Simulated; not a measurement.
# BW: one candidate structure, part 3 of 3

Aim: relax BW from this start, structure reported for this formula (I4_1/amd, No. 141), and see where it ends.

DFT PBE, scalar-relativistic, plane waves, PAW. Earlier steps stand in the parts before.

### 4 Full relaxation

input.yaml

```yaml
crystal:
  lattice:
    - [-1.5715292806, 1.5715292806, 8.4891526055]
    - [1.5715292806, -1.5715292806, 8.4891526055]
    - [1.5715292806, 1.5715292806, -8.4891526055]
  atoms:
    - { symbol: B, position: [0.3438738058, 0.3438738058, 0.0] }
    - { symbol: B, position: [0.0938738058, 0.5938738058, 0.5] }
    - { symbol: B, position: [0.4061261942, 0.9061261942, 0.5] }
    - { symbol: B, position: [0.6561261942, 0.6561261942, 0.0] }
    - { symbol: W, position: [0.1968362261, 0.1968362261, 0.0] }
    - { symbol: W, position: [0.9468362261, 0.4468362261, 0.5] }
    - { symbol: W, position: [0.5531637739, 0.0531637739, 0.5] }
    - { symbol: W, position: [0.8031637739, 0.8031637739, 0.0] }
basis:
  ecutwfc: 420
kpoints:
  mp_grid: { grid: [16, 16, 16] }
hamiltonian:
  xc: pbe
scf:
  occupations: { method: gaussian, width: 0.1 }
output:
  forces: true
  stress: true
  eigenvalues: true
relax:
  adjacent_minimum: "off"
  f_tol: 0.01
  max_steps: 80
  cell: { stress_tol: 0.05 }
```

On the command line:

```sh
> dft run input.yaml --threads 1 --pin off --max-ram 2560MiB --backend cpu --events-out ev --progress --plain --runs-dir out
```

Standard output:

```text
Warning: RAYON_NUM_THREADS=1 ignored (pool sized by the plan → 1); use --threads N
basis.fft_grid_basis auto: the FFT boxes are laid along the combinations [[1, 0, 1], [0, 1, 1], [0, 0, 1]] of the cell's own vectors, 3.143, 3.143 and 8.775 Å long. The dense box has 24×24×60 points. Along the cell's own vectors, as sized, it would have 60×60×60, 6.25 times as many. Of the 16 symmetry operations that the crystal satisfies within crystal.symmetry.tolerance (time reversal apart; of a slab, those that keep its plane) the dense box along the cell's own vectors carries 16, and the one as laid loses 12 of those. basis.fft_grid_basis: typed keeps the cell's own vectors: state it where this run's energies or levels are differenced outside the engine with another run's, or held beside a run that keeps those vectors.
Engine: dft, aarch64-unknown-linux-gnu
Pseudopotentials: kind: paw
Pseudopotential: B, paw, valence charge 3, recommended cutoff 420 eV (normal), B.paw
Pseudopotential: W, paw, valence charge 14, recommended cutoff 420 eV (normal), W.paw
Functional definition: PBE
  parameter kappa = 0.804
  parameter beta = 0.06672455060314922
  exchange = pbe_x(kappa = kappa, mu = beta*pi^2/3)
  correlation = pbe_c(beta = beta)
Crystal: 8 atoms, lattice volume = 83.863 Å³
Basis set: ecut = 420 eV, 1657 PW (Γ), FFT grids on a1+a3, a2+a3, a3, exchange–correlation on 48×48×120 points (8 copies of the dense FFT grid, shifted against one another)
Bands: 42, of which v1, the nominal top of the filled ones, is band 34 counted from 1 (33 counted from 0)
Symmetry: 16 space group operations
Space group: I41/amd (ITA 141), of the structure as read, at distance tolerance 4.4e-5 Å
k-points: 349 of 4096
Non-local potential: B, projectors of the file, l = 0: 2, l = 1: 2, l = 2: 1
Non-local potential: W, projectors of the file, l = 0: 3, l = 1: 2, l = 2: 2, l = 3: 1
PAW form: soft (Blöchl's): semilocal exchange-correlation on the pseudo side does not see the compensation charge
PAW one-centre angular grid: B, 110 points (default); XC on 64 Gauss nodes
PAW one-centre angular grid: W, 590 points (default); XC on 64 Gauss nodes
Initial density: superposition of atomic densities (neutral atoms: chi_scale 0, normalization atom), corrected by the library's trained network
Initial wavefunctions: pseudopotential atomic-orbital guess
Functional: x = pbe(κ = 0.804, μ = 0.2195149727645171), c = pbe(β = 0.06672455060314922)
SCF iter   1: F=—  HF=-42165.946392 eV  |F-HF|=—  |Δ(HF+E_count)|=         —  Δρ=3.89e-3  dr2=1.29e-2  ethr=1.77e-3  ⟨swp⟩=5.8  Hψ=58805  notcnv=0
preconditioner: auto → Kerker (q_TF=auto, 2.635 Å⁻¹)  [metal: Δε(μ)=0.002 eV  Ē_g=7.459 eV  σ=0.100 eV  W_gap=0.01  n_scr=22 (ndim 8)  ℏωp=24.3 eV  f_vac=0.000  D(μ)=2.36/eV (n_scr^D=14)]
SCF iter   2: F=—  HF=-42165.944521 eV  |F-HF|=—  |Δ(HF+E_count)|=   1.87e-3  Δρ=2.13e-3  dr2=3.78e-3  ethr=1.90e-5  ⟨swp⟩=1.1  Hψ=17586  notcnv=0  defer=1
SCF iter   3: F=—  HF=-42165.944016 eV  |F-HF|=—  |Δ(HF+E_count)|=   5.06e-4  Δρ=2.33e-4  dr2=3.70e-5  ethr=5.55e-6  ⟨swp⟩=2.0  Hψ=20158  notcnv=0  defer=1
SCF iter   4: F=—  HF=-42165.944035 eV  |F-HF|=—  |Δ(HF+E_count)|=   1.98e-5  Δρ=3.66e-5  dr2=8.14e-7  ethr=5.45e-8  ⟨swp⟩=2.1  Hψ=21255  notcnv=0  defer=1
iter 5 did not close the SCF: its close was put off for the readings that it lacked (scf_convergence_deferred on its scf_iter line)
SCF iter   5: F=-42165.944035 eV  HF=-42165.944035 eV  |F-HF|=3.20e-8  |Δ(HF+E_count)|=   1.97e-9  Δρ=8.55e-6  dr2=6.66e-8  ethr=1.20e-9  ⟨swp⟩=2.5  Hψ=23677  notcnv=0  defer=1
SCF iter   6: F=-42165.944035 eV  HF=-42165.944035 eV  |F-HF|=6.77e-10  |Δ(HF+E_count)|=   1.80e-8  Δρ=1.38e-6  dr2=1.54e-9  ethr=9.80e-11  ⟨swp⟩=7.2  Hψ=55028  notcnv=0
SCF 1 converged in 6 iterations: F = -42165.944035 eV  dr2 = 1.54e-9
relax step   1: F+E_penalty+E_count = -42165.94403528 eV  Δ(F+E_penalty+E_count) = +0.000e0 eV  max|allowed force component| = 2.426e-2 eV/Å  Δτ_max = 0.0000 Å  P = +0.076 GPa  Ω = 83.863 Å³  (6 SCF iters, dr2 threshold 1.00e-7 eV, accepted)
Crystal: 8 atoms, lattice volume = 83.874 Å³
Initial density: handed on by an earlier stage of this run
Initial wavefunctions: those handed on with the density
iter 1 solved again at ethr=1.88e-7 eV; its pass at ethr=3.10e-3 eV (dr2=1.28e-4 eV) is discarded
SCF iter   1: F=—  HF=-42165.944053 eV  |F-HF|=—  |Δ(HF+E_count)|=         —  Δρ=2.98e-4  dr2=1.35e-4  ethr=1.88e-7  ⟨swp⟩=2.1  Hψ=66716  notcnv=0
preconditioner: auto → Kerker (q_TF=auto, 2.635 Å⁻¹)  [metal: Δε(μ)=0.001 eV  Ē_g=7.472 eV  σ=0.100 eV  W_gap=0.01  n_scr=22 (ndim 8)  ℏωp=24.3 eV  f_vac=0.000  D(μ)=2.35/eV (n_scr^D=14)]
SCF iter   2: F=—  HF=-42165.944051 eV  |F-HF|=—  |Δ(HF+E_count)|=   2.31e-6  Δρ=1.73e-4  dr2=4.92e-5  ethr=1.88e-7  ⟨swp⟩=1.0  Hψ=14675  notcnv=0
SCF iter   3: F=—  HF=-42165.944036 eV  |F-HF|=—  |Δ(HF+E_count)|=   1.50e-5  Δρ=2.68e-5  dr2=1.47e-6  ethr=7.23e-8  ⟨swp⟩=2.0  Hψ=20287  notcnv=0
iter 4 did not close the SCF: its close was put off for the readings that it lacked (scf_convergence_deferred on its scf_iter line)
SCF iter   4: F=-42165.944035 eV  HF=-42165.944035 eV  |F-HF|=2.02e-8  |Δ(HF+E_count)|=   4.69e-7  Δρ=6.94e-6  dr2=3.45e-8  ethr=2.16e-9  ⟨swp⟩=2.0  Hψ=20395  notcnv=0
iter 5 did not close the SCF: its close was put off for the readings that it lacked (scf_convergence_deferred on its scf_iter line)
SCF iter   5: F=-42165.944035 eV  HF=-42165.944035 eV  |F-HF|=1.67e-10  |Δ(HF+E_count)|=   5.66e-9  Δρ=1.01e-6  dr2=5.72e-10  ethr=5.08e-11  ⟨swp⟩=2.0  Hψ=20917  notcnv=0
SCF iter   6: F=-42165.944035 eV  HF=-42165.944035 eV  |F-HF|=0.00e0  |Δ(HF+E_count)|=  2.91e-11  Δρ=1.31e-7  dr2=8.81e-12  ethr=1.00e-12  ⟨swp⟩=1.3  Hψ=38460  notcnv=0
SCF 2 converged in 6 iterations: F = -42165.944035 eV  dr2 = 8.81e-12
relax step   2: F+E_penalty+E_count = -42165.94403545 eV  Δ(F+E_penalty+E_count) = -1.649e-7 eV  max|allowed force component| = 2.845e-2 eV/Å  Δτ_max = 0.0015 Å  P = -0.013 GPa  Ω = 83.874 Å³  energy of the carried Pulay correction = -1.146e-5 eV  (6 SCF iters, dr2 threshold 1.98e-7 eV, accepted)
Crystal: 8 atoms, lattice volume = 83.879 Å³
iter 1 solved again at ethr=4.69e-8 eV; its pass at ethr=3.10e-3 eV (dr2=3.19e-5 eV) is discarded
SCF iter   1: F=—  HF=-42165.944085 eV  |F-HF|=—  |Δ(HF+E_count)|=         —  Δρ=1.42e-4  dr2=3.24e-5  ethr=4.69e-8  ⟨swp⟩=2.0  Hψ=66757  notcnv=0
preconditioner: auto → Kerker (q_TF=auto, 2.635 Å⁻¹)  [metal: Δε(μ)=0.002 eV  Ē_g=7.474 eV  σ=0.100 eV  W_gap=0.01  n_scr=22 (ndim 8)  ℏωp=24.3 eV  f_vac=0.000  D(μ)=2.35/eV (n_scr^D=14)]
SCF iter   2: F=—  HF=-42165.944100 eV  |F-HF|=—  |Δ(HF+E_count)|=   1.56e-5  Δρ=8.25e-5  dr2=1.14e-5  ethr=4.69e-8  ⟨swp⟩=1.1  Hψ=14720  notcnv=0
SCF iter   3: F=—  HF=-42165.944097 eV  |F-HF|=—  |Δ(HF+E_count)|=   3.52e-6  Δρ=1.44e-5  dr2=4.77e-7  ethr=1.68e-8  ⟨swp⟩=2.0  Hψ=20138  notcnv=0
SCF iter   4: F=-42165.944096 eV  HF=-42165.944096 eV  |F-HF|=2.18e-9  |Δ(HF+E_count)|=   1.54e-7  Δρ=4.02e-6  dr2=7.03e-9  ethr=8.66e-11  ⟨swp⟩=5.6  Hψ=54573  notcnv=0
SCF 3 converged in 4 iterations: F = -42165.944096 eV  dr2 = 7.03e-9
relax step   3: F+E_penalty+E_count = -42165.94409642 eV  Δ(F+E_penalty+E_count) = -6.098e-5 eV  max|allowed force component| = 4.569e-4 eV/Å  Δτ_max = 0.0009 Å  P = -0.011 GPa  Ω = 83.879 Å³  energy of the carried Pulay correction = -1.635e-5 eV  (4 SCF iters, dr2 threshold 5.89e-8 eV, accepted)
Initial wavefunctions: pseudopotential atomic-orbital guess (no wavefunctions were taken with the density)
iter 1 solved again at ethr=5.53e-9 eV; its pass at ethr=3.10e-3 eV (dr2=3.76e-6 eV) is discarded
SCF iter   1: F=—  HF=-42165.944089 eV  |F-HF|=—  |Δ(HF+E_count)|=         —  Δρ=2.83e-5  dr2=2.06e-8  ethr=5.53e-9  ⟨swp⟩=4.2  Hψ=106863  notcnv=0
preconditioner: auto → Kerker (q_TF=auto, 2.635 Å⁻¹)  [metal: Δε(μ)=0.002 eV  Ē_g=7.473 eV  σ=0.100 eV  W_gap=0.01  n_scr=22 (ndim 8)  ℏωp=24.3 eV  f_vac=0.000  D(μ)=2.35/eV (n_scr^D=14)]
SCF iter   2: F=—  HF=-42165.944110 eV  |F-HF|=—  |Δ(HF+E_count)|=   2.16e-5  Δρ=1.44e-5  dr2=6.24e-9  ethr=3.03e-11  ⟨swp⟩=2.1  Hψ=23685  notcnv=0
SCF iter   3: F=—  HF=-42165.944111 eV  |F-HF|=—  |Δ(HF+E_count)|=   2.25e-7  Δρ=5.07e-7  dr2=9.03e-11  ethr=9.18e-12  ⟨swp⟩=1.0  Hψ=14659  notcnv=0
SCF iter   4: F=-42165.944111 eV  HF=-42165.944111 eV  |F-HF|=0.00e0  |Δ(HF+E_count)|=  1.31e-10  Δρ=1.67e-7  dr2=1.83e-11  ethr=1.00e-12  ⟨swp⟩=6.1  Hψ=51555  notcnv=0
SCF 4 converged in 4 iterations: F = -42165.944111 eV  dr2 = 1.83e-11
relax step   4: F+E_penalty+E_count = -42165.94411064 eV  Δ(F+E_penalty+E_count) = -1.422e-5 eV  max|allowed force component| = 4.611e-4 eV/Å  Δτ_max = 0.0000 Å  P = -0.011 GPa  Ω = 83.879 Å³  stress off target by 1.16e-2 GPa  SCF on the basis re-selected at this cell (its energy is not comparable with the rows above)  (4 SCF iters)
basis re-selected at this cell: Δ(F+E_penalty+E_count) = -1.422e-5 eV, ΔP = +0.000 GPa vs the last step (what re-selecting the basis moved, of the pressure what is left beyond the Pulay correction that the steps carried, after the strain that the cell walked since its last selection, with what the two solves' SCF thresholds leave and, on support functions, any second-order correction that the steps lacked; it is no measure of the basis error at this ecutwfc). This SCF's stress stands 1.16e-2 GPa from its target on what of the cell is left free (relax.cell.stress_tol is 5.00e-2 GPa) and its largest allowed force component is 4.61e-4 eV/Å (relax.f_tol is 1.00e-2 eV/Å): within both
SCF converged after 4 iterations
Free energy (F): -42165.944111 eV
Harris-Foulkes:  -42165.944111 eV  (|F-HF|=0.00e0)
Internal energy: -42165.932381 eV  (E = F + TS)
E sigma→0 (E₀):  -42165.938246 eV
Entropy (-TS):   -0.011730 eV (-1.466 meV/atom)
Fermi energy:    21.537296 eV
--- Per-component energies (eV) ---
  E_band       = -265.015624
  E_kinetic    = 2010.053658
  E_local      = -2603.016777  (includes V_loc(G=0)·N_el)
  E_nonlocal   = 43.844184
  E_hartree    = 956.397908
  E_xc         = -1202.792454
  E_vxc        = -1116.457466  (∫ρ·V_xc dr)
  E_paw        = -34565.049848  (= ΣΔE_a)
  E_vpaw       = -512.234772  (= ΣTr[D̂ρ^β])
  E_aug_tail   = -0.000236  (compensation charges beyond the density's cutoff)
  E_ewald      = -6805.368815
  E_smearing   = -0.011730  (= −TS)
  E_closure    = 0.000000  (closes the sum)
  Σ components = -42165.944111   (vs F -42165.944111, Δ=0.00e0)
--- Forces (eV/Å), atoms counted from 1 ---
  atom   1  B      0.00000000     0.00000000     0.00046112
  atom   2  B      0.00000000     0.00000000     0.00046112
  atom   3  B      0.00000000     0.00000000    -0.00046112
  atom   4  B     -0.00000000     0.00000000    -0.00046112
  atom   5  W      0.00000000     0.00000000    -0.00033570
  atom   6  W      0.00000000    -0.00000000    -0.00033570
  atom   7  W     -0.00000000    -0.00000000     0.00033570
  atom   8  W      0.00000000    -0.00000000     0.00033570
  max |Σ_I F_I| component: 8.67e-19 eV/Å
--- Stress (GPa, compression-positive) ---
       -0.010319       0.000000       0.000000
        0.000000      -0.010319       0.000000
        0.000000       0.000000      -0.011604
  P = ⅓ Tr σ = -0.0107 GPa (-0.107 kbar)
--- Band table (eV; the first three rows and the last of 349) ---
  k-point 0: bands = ["-53.0785", "-53.0485", "-53.0100", "-52.9797", "-17.7497", "-17.3902", "-17.3902", "-17.3813", "-17.3779", "-17.3779", "-17.3742", "-17.1179", "-17.1179", "-17.0728", "-17.0728", "-16.9770", "7.4044", "8.6937", "11.3814", "12.5495", "15.6944", "15.9618", "16.0429", "16.7917", "16.7917", "16.9983", "16.9983", "17.4936", "18.0940", "18.4018", "20.4602", "20.4602", "20.8383", "21.5052", "21.6340", "21.6340", "21.6808", "22.1339", "22.5898", "23.5533", "24.3454", "24.3454"]
  k-point 1: bands = ["-53.0761", "-53.0467", "-53.0102", "-52.9805", "-17.7407", "-17.4602", "-17.4236", "-17.3909", "-17.3880", "-17.3719", "-17.3025", "-17.1283", "-17.1135", "-17.0943", "-17.0740", "-16.9778", "7.5403", "8.7719", "11.5394", "12.6727", "15.5279", "15.7675", "16.0970", "16.4224", "16.7967", "16.8090", "16.8853", "17.7246", "18.4955", "18.6866", "19.8625", "20.2316", "20.9111", "20.9436", "21.3338", "21.6498", "21.9914", "22.2690", "22.8154", "23.3666", "23.8899", "24.6058"]
  k-point 2: bands = ["-53.0694", "-53.0416", "-53.0108", "-52.9829", "-17.7153", "-17.5303", "-17.4841", "-17.4154", "-17.3962", "-17.3909", "-17.2472", "-17.1556", "-17.1551", "-17.1049", "-17.0721", "-16.9843", "7.9293", "9.0019", "11.9990", "13.0113", "15.1412", "15.2979", "15.7584", "16.1534", "16.4568", "16.8266", "16.8988", "17.9474", "18.7708", "19.2616", "19.3218", "19.4607", "20.0587", "20.6156", "20.9537", "21.8080", "22.4504", "22.5933", "23.1483", "23.2247", "23.4882", "25.0847"]
  k-point 348: bands = ["-53.0667", "-53.0667", "-52.9917", "-52.9917", "-17.6435", "-17.6435", "-17.4215", "-17.4215", "-17.3323", "-17.3323", "-17.1537", "-17.1537", "-17.0976", "-17.0976", "-17.0514", "-17.0514", "7.9313", "7.9313", "12.1133", "12.1133", "16.1439", "16.1439", "16.2976", "16.2976", "16.7845", "16.7845", "17.0011", "17.0011", "18.1707", "18.1707", "20.6828", "20.6828", "21.0952", "21.0952", "21.3836", "21.3836", "22.4489", "22.4489", "23.1445", "23.1445", "23.6540", "23.6540"]
--- Relaxed structure (3 steps of the walk, 3 accepted, 1 SCFs on fresh bases) ---
  F+E_penalty+E_count = -42165.94411064 eV   max|allowed force component| = 4.611e-4 eV/Å   (the final SCF, on the basis selected at the relaxed cell)
  cell:  # Å, volume = 83.8792 Å³
    - [-1.5712266716810057, 1.5712266716810057, 8.49408891997638]
    - [1.5712266716810057, -1.5712266716810057, 8.49408891997638]
    - [1.5712266716810057, 1.5712266716810057, -8.49408891997638]
  atoms:
    - { symbol: B, position: [0.3438857739230138, 0.3438857739230138, -6.260081406240953e-36] }
    - { symbol: B, position: [0.09388577392301377, 0.5938857739230138, 0.5] }
    - { symbol: B, position: [0.4061142260769863, 0.9061142260769863, 0.5] }
    - { symbol: B, position: [0.6561142260769863, 0.6561142260769863, 1.6452737708197106e-37] }
    - { symbol: W, position: [0.19687682614550295, 0.19687682614550295, 3.3117273194531365e-36] }
    - { symbol: W, position: [0.9468768261455031, 0.44687682614550306, 0.5] }
    - { symbol: W, position: [0.5531231738544972, 0.05312317385449708, 0.49999999999999994] }
    - { symbol: W, position: [0.8031231738544975, 0.8031231738544975, -1.2877973148724808e-35] }
```

It took 5.1 min on 1 thread of an Arm CPU, shared host; peak memory 1 GiB.

Step by step:

```csv
step,energy from step 1 (eV/cell),largest force component (eV/Å),pressure (GPa),volume (Å³)
1,0.0000,0.0243,0.08,83.86
2,0.0000,0.0285,-0.01,83.87
3,-0.0001,0.0005,-0.01,83.88
4,-0.0001,0.0005,-0.01,83.88
```

Step 1 is the start. Step 4 repeats the geometry before it on a plane-wave basis chosen anew for that cell, so its energy need not be comparable with the rows above.

Lengths and angles in the start's conventional setting:

|  | before | after | change |
| --- | --- | --- | --- |
| a (Å) | 3.143 | 3.142 | 0.0 % |
| b (Å) | 3.143 | 3.142 | 0.0 % |
| c (Å) | 16.978 | 16.988 | +0.1 % |
| volume (Å³/atom) | 10.48 | 10.48 | 0.0 % |
| shortest distance (Å) | 1.894 | 1.894 | 0.0 % |
| space group (0.01 Å) | I4_1/amd | I4_1/amd | same |

The run keeps the 16 symmetry operations of the start, so it could not have lowered the symmetry.

### 5 The same system, input altered

input.yaml

```yaml
crystal:
  lattice:
    - [-1.5712266717, 1.5712266717, 8.49408892]
    - [1.5712266717, -1.5712266717, 8.49408892]
    - [1.5712266717, 1.5712266717, -8.49408892]
  atoms:
    - { symbol: B, position: [0.3438857739, 0.3438857739, 0.0] }
    - { symbol: B, position: [0.0938857739, 0.5938857739, 0.5] }
    - { symbol: B, position: [0.4061142261, 0.9061142261, 0.5] }
    - { symbol: B, position: [0.6561142261, 0.6561142261, 0.0] }
    - { symbol: W, position: [0.1968768261, 0.1968768261, 0.0] }
    - { symbol: W, position: [0.9468768261, 0.4468768261, 0.5] }
    - { symbol: W, position: [0.5531231739, 0.0531231739, 0.5] }
    - { symbol: W, position: [0.8031231739, 0.8031231739, 0.0] }
basis:
  ecutwfc: 420
kpoints:
  mp_grid: { grid: [16, 16, 16] }
hamiltonian:
  xc: pbe
scf:
  occupations: { method: gaussian, width: 0.1 }
  max_iter: 50
output:
  forces: true
  eigenvalues: true
  stress: true
accuracy: [1, 2]
```

On the command line:

```sh
> dft run input.yaml --threads 1 --pin off --max-ram 2560MiB --backend cpu --events-out ev --progress --plain --runs-dir out
```

Standard output:

```text
Error: YAML parse error: error: line 28 column 11: expected string scalar
  --> <input>:28:11
   |
26 |   eigenvalues: true
27 |   stress: true
28 | accuracy: [1, 2]
   |           ^ expected string scalar
```

Wall time 0.01 s (1 thread, shared host); peak memory 0.05 GiB.

### 6 Why it ended so

The run ended at the input check. It says: «line 28 column 11: expected string scalar»

In the input, accuracy is [1, 2]. A value is not one that its key takes.

Remedy: delete accuracy (the default then holds).

### 7 Results

What follows sums up all 3 parts. Changes of volume or cell count from the first structure of part 1.

Formation energies count from the elements, computed with the same settings in runs not shown here.

| quantity | value |
| --- | --- |
| cell (conventional) | a = 3.142 Å, b = 3.142 Å, c = 16.988 Å, α = 90.00°, β = 90.00°, γ = 90.00° |
| space group | I4_1/amd (No. 141) |
| volume | 10.48 Å³/atom |
| gap on the mesh | none (metal) |
| formation energy from the elements | -0.373 eV/atom |

**Reading.** The space group stayed I4_1/amd, and from the first guess the volume went from 10.27 to 10.48 Å³/atom. With -0.37 eV/atom it lies under the elements, which doesn't yet make it stable against other compounds of them. The runs treat W without spin-orbit coupling.
